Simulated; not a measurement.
**Molecular dynamics of Be8O8F**

input.yaml

```yaml
crystal:
  lattice:
    - [-2.694277, -4.666624, 0.0]
    - [4.041415, -2.333312, 0.0]
    - [0.0, 0.0, 4.376019]
  atoms:
    - { symbol: Be, position: [0.51017162, 0.33869788, 0.01348709] }
    - { symbol: Be, position: [0.47887464, 0.67497652, 0.51786569] }
    - { symbol: O, position: [0.50534225, 0.35968697, 0.38432673] }
    - { symbol: O, position: [0.49485348, 0.65553837, 0.88598322] }
    - { symbol: Be, position: [0.26216897, 0.83332156, -0.01321568] }
    - { symbol: Be, position: [0.26928563, 0.16119195, 0.4989992] }
    - { symbol: O, position: [0.25872644, 0.83946901, 0.35609048] }
    - { symbol: O, position: [0.26891111, 0.16036485, 0.87281083] }
    - { symbol: Be, position: [0.02440005, 0.3316548, -0.00846815] }
    - { symbol: Be, position: [0.04281588, 0.64184292, 0.46241839] }
    - { symbol: O, position: [0.02408858, 0.31262547, 0.37038536] }
    - { symbol: O, position: [0.03772686, 0.65258327, 0.81778296] }
    - { symbol: Be, position: [0.76769517, 0.8314992, -0.11995847] }
    - { symbol: Be, position: [0.75767362, 0.22342465, 0.51778637] }
    - { symbol: O, position: [0.68832856, 0.90708893, 0.52906232], spin: 0.44 }
    - { symbol: O, position: [0.76567323, 0.19648314, 0.90214213], spin: 0.06 }
    - { symbol: F, position: [-0.16267829, 0.72684932, 0.21499272], spin: 0.23 }
magnetization:
  spin_polarized: true
basis:
  ecutwfc: 420.0
kpoints:
  mp_grid: { grid: [2, 2, 3] }
hamiltonian:
  xc: pbe
  pseudopotentials: { kind: paw, paw: { folder: soft_1 } }
scf:
  occupations: { method: fermi_dirac, width: 0.05 }
  lower_state_search: "off"
md:
  timestep: 1
  n_steps: 140
  ensemble: nvt_nose_hoover
  temperature: 900.0
  initial_velocities: maxwell_boltzmann
  seed: 391672
  nose_hoover: { tau: 100.0, chain_length: 3 }
```

Launched with:

```bash
$ dft run input.yaml --threads 1 --pin off --max-ram 3072MiB --backend cpu --events-out ev --progress --plain --runs-dir out
```

It starts from a relaxed structure.

Output, in part (step lines):

```
md step     0: t =     0.00 fs  T =   900.0 K  F+E_penalty+E_count = -6107.20069032 eV  E_kin = 1.861344 eV  conserved = -6105.33934634 eV  (14 SCF iters)
md step     1: t =     1.00 fs  T =   886.3 K  F+E_penalty+E_count = -6107.17234012 eV  E_kin = 1.832959 eV  conserved = -6105.33938196 eV  (7 SCF iters)
md step     2: t =     2.00 fs  T =   845.1 K  F+E_penalty+E_count = -6107.08694978 eV  E_kin = 1.747871 eV  conserved = -6105.33908667 eV  (7 SCF iters)
md step     3: t =     3.00 fs  T =   779.3 K  F+E_penalty+E_count = -6106.95003737 eV  E_kin = 1.611630 eV  conserved = -6105.33844410 eV  (7 SCF iters)
md step     4: t =     4.00 fs  T =   693.9 K  F+E_penalty+E_count = -6106.77256208 eV  E_kin = 1.435185 eV  conserved = -6105.33748014 eV  (7 SCF iters)
md step     5: t =     5.00 fs  T =   596.8 K  F+E_penalty+E_count = -6106.57040513 eV  E_kin = 1.234344 eV  conserved = -6105.33628356 eV  (7 SCF iters)
md step     6: t =     6.00 fs  T =   497.2 K  F+E_penalty+E_count = -6106.36288298 eV  E_kin = 1.028267 eV  conserved = -6105.33501547 eV  (7 SCF iters)
md step     7: t =     7.00 fs  T =   404.7 K  F+E_penalty+E_count = -6106.17019730 eV  E_kin = 0.836938 eV  conserved = -6105.33388745 eV  (7 SCF iters)
[... lines left out ...]
md step   140: t =   140.00 fs  T =   609.7 K  F+E_penalty+E_count = -6105.87465246 eV  E_kin = 1.260926 eV  conserved = -6105.33351102 eV  (7 SCF iters)
```

The steps, from the saved trajectory:

```tsv
time (fs)	T (K)	potential energy less start (eV)	conserved less start (meV/atom)
0.0	900	0.000	0.00
4.0	694	0.428	0.11
8.0	328	1.191	0.37
12.0	244	1.365	0.30
16.0	367	1.111	0.16
20.0	425	0.998	0.16
24.0	381	1.096	0.23
28.0	367	1.133	0.25
32.0	430	1.013	0.23
36.0	515	0.851	0.19
40.0	556	0.785	0.18
44.0	522	0.873	0.21
48.0	463	1.016	0.24
52.0	426	1.110	0.24
56.0	425	1.134	0.27
60.0	515	0.970	0.27
64.0	675	0.667	0.17
68.0	716	0.618	0.13
72.0	556	0.983	0.22
76.0	358	1.418	0.35
80.0	368	1.418	0.34
84.0	555	1.053	0.17
88.0	622	0.947	0.14
92.0	501	1.231	0.29
96.0	431	1.401	0.34
100.0	508	1.265	0.28
104.0	642	1.016	0.28
108.0	810	0.702	0.21
112.0	886	0.583	0.12
116.0	730	0.940	0.22
120.0	544	1.349	0.34
124.0	557	1.343	0.33
128.0	728	1.010	0.21
132.0	820	0.844	0.18
136.0	735	1.046	0.27
140.0	610	1.326	0.34
```

The run went to its last step. The conserved energy stayed within 0.39 meV per atom of its start (net change 0.34 meV per atom), so the integration is sound. The mean temperature of the second half is 32 % below the set value. A run of 0.14 ps of so small a system gives no equilibrium averages. Limits of this set-up: coarse k mesh.

Mean squared displacements from the first frame to the last, about the centre of mass: Be 0.06 Å², O 0.03 Å², F 0.12 Å².

Last frame:

```xyz
17
Lattice="-2.6943 -4.6666 0.0000 4.0414 -2.3333 0.0000 0.0000 0.0000 4.3760" Properties=species:S:1:pos:R:3
Be 0.000 -3.196 0.048
Be 1.445 -3.841 2.247
O 0.157 -3.232 1.672
O 1.299 -3.831 3.817
Be 2.620 -3.110 -0.184
Be -0.110 -1.628 2.191
O 2.735 -3.183 1.621
O -0.169 -1.740 3.735
Be 1.290 -0.844 -0.166
Be 2.470 -1.575 1.976
O 1.088 -1.015 1.475
O 2.575 -1.655 3.647
Be 1.265 -5.505 -0.512
Be -1.217 -4.116 1.650
O 2.014 -5.463 2.514
O -1.332 -3.992 4.165
F 3.400 -0.680 1.173
```

Time of the run: 15 min on 1 thread of Arm Neoverse V2 (shared host), peak memory 0.42 GiB.
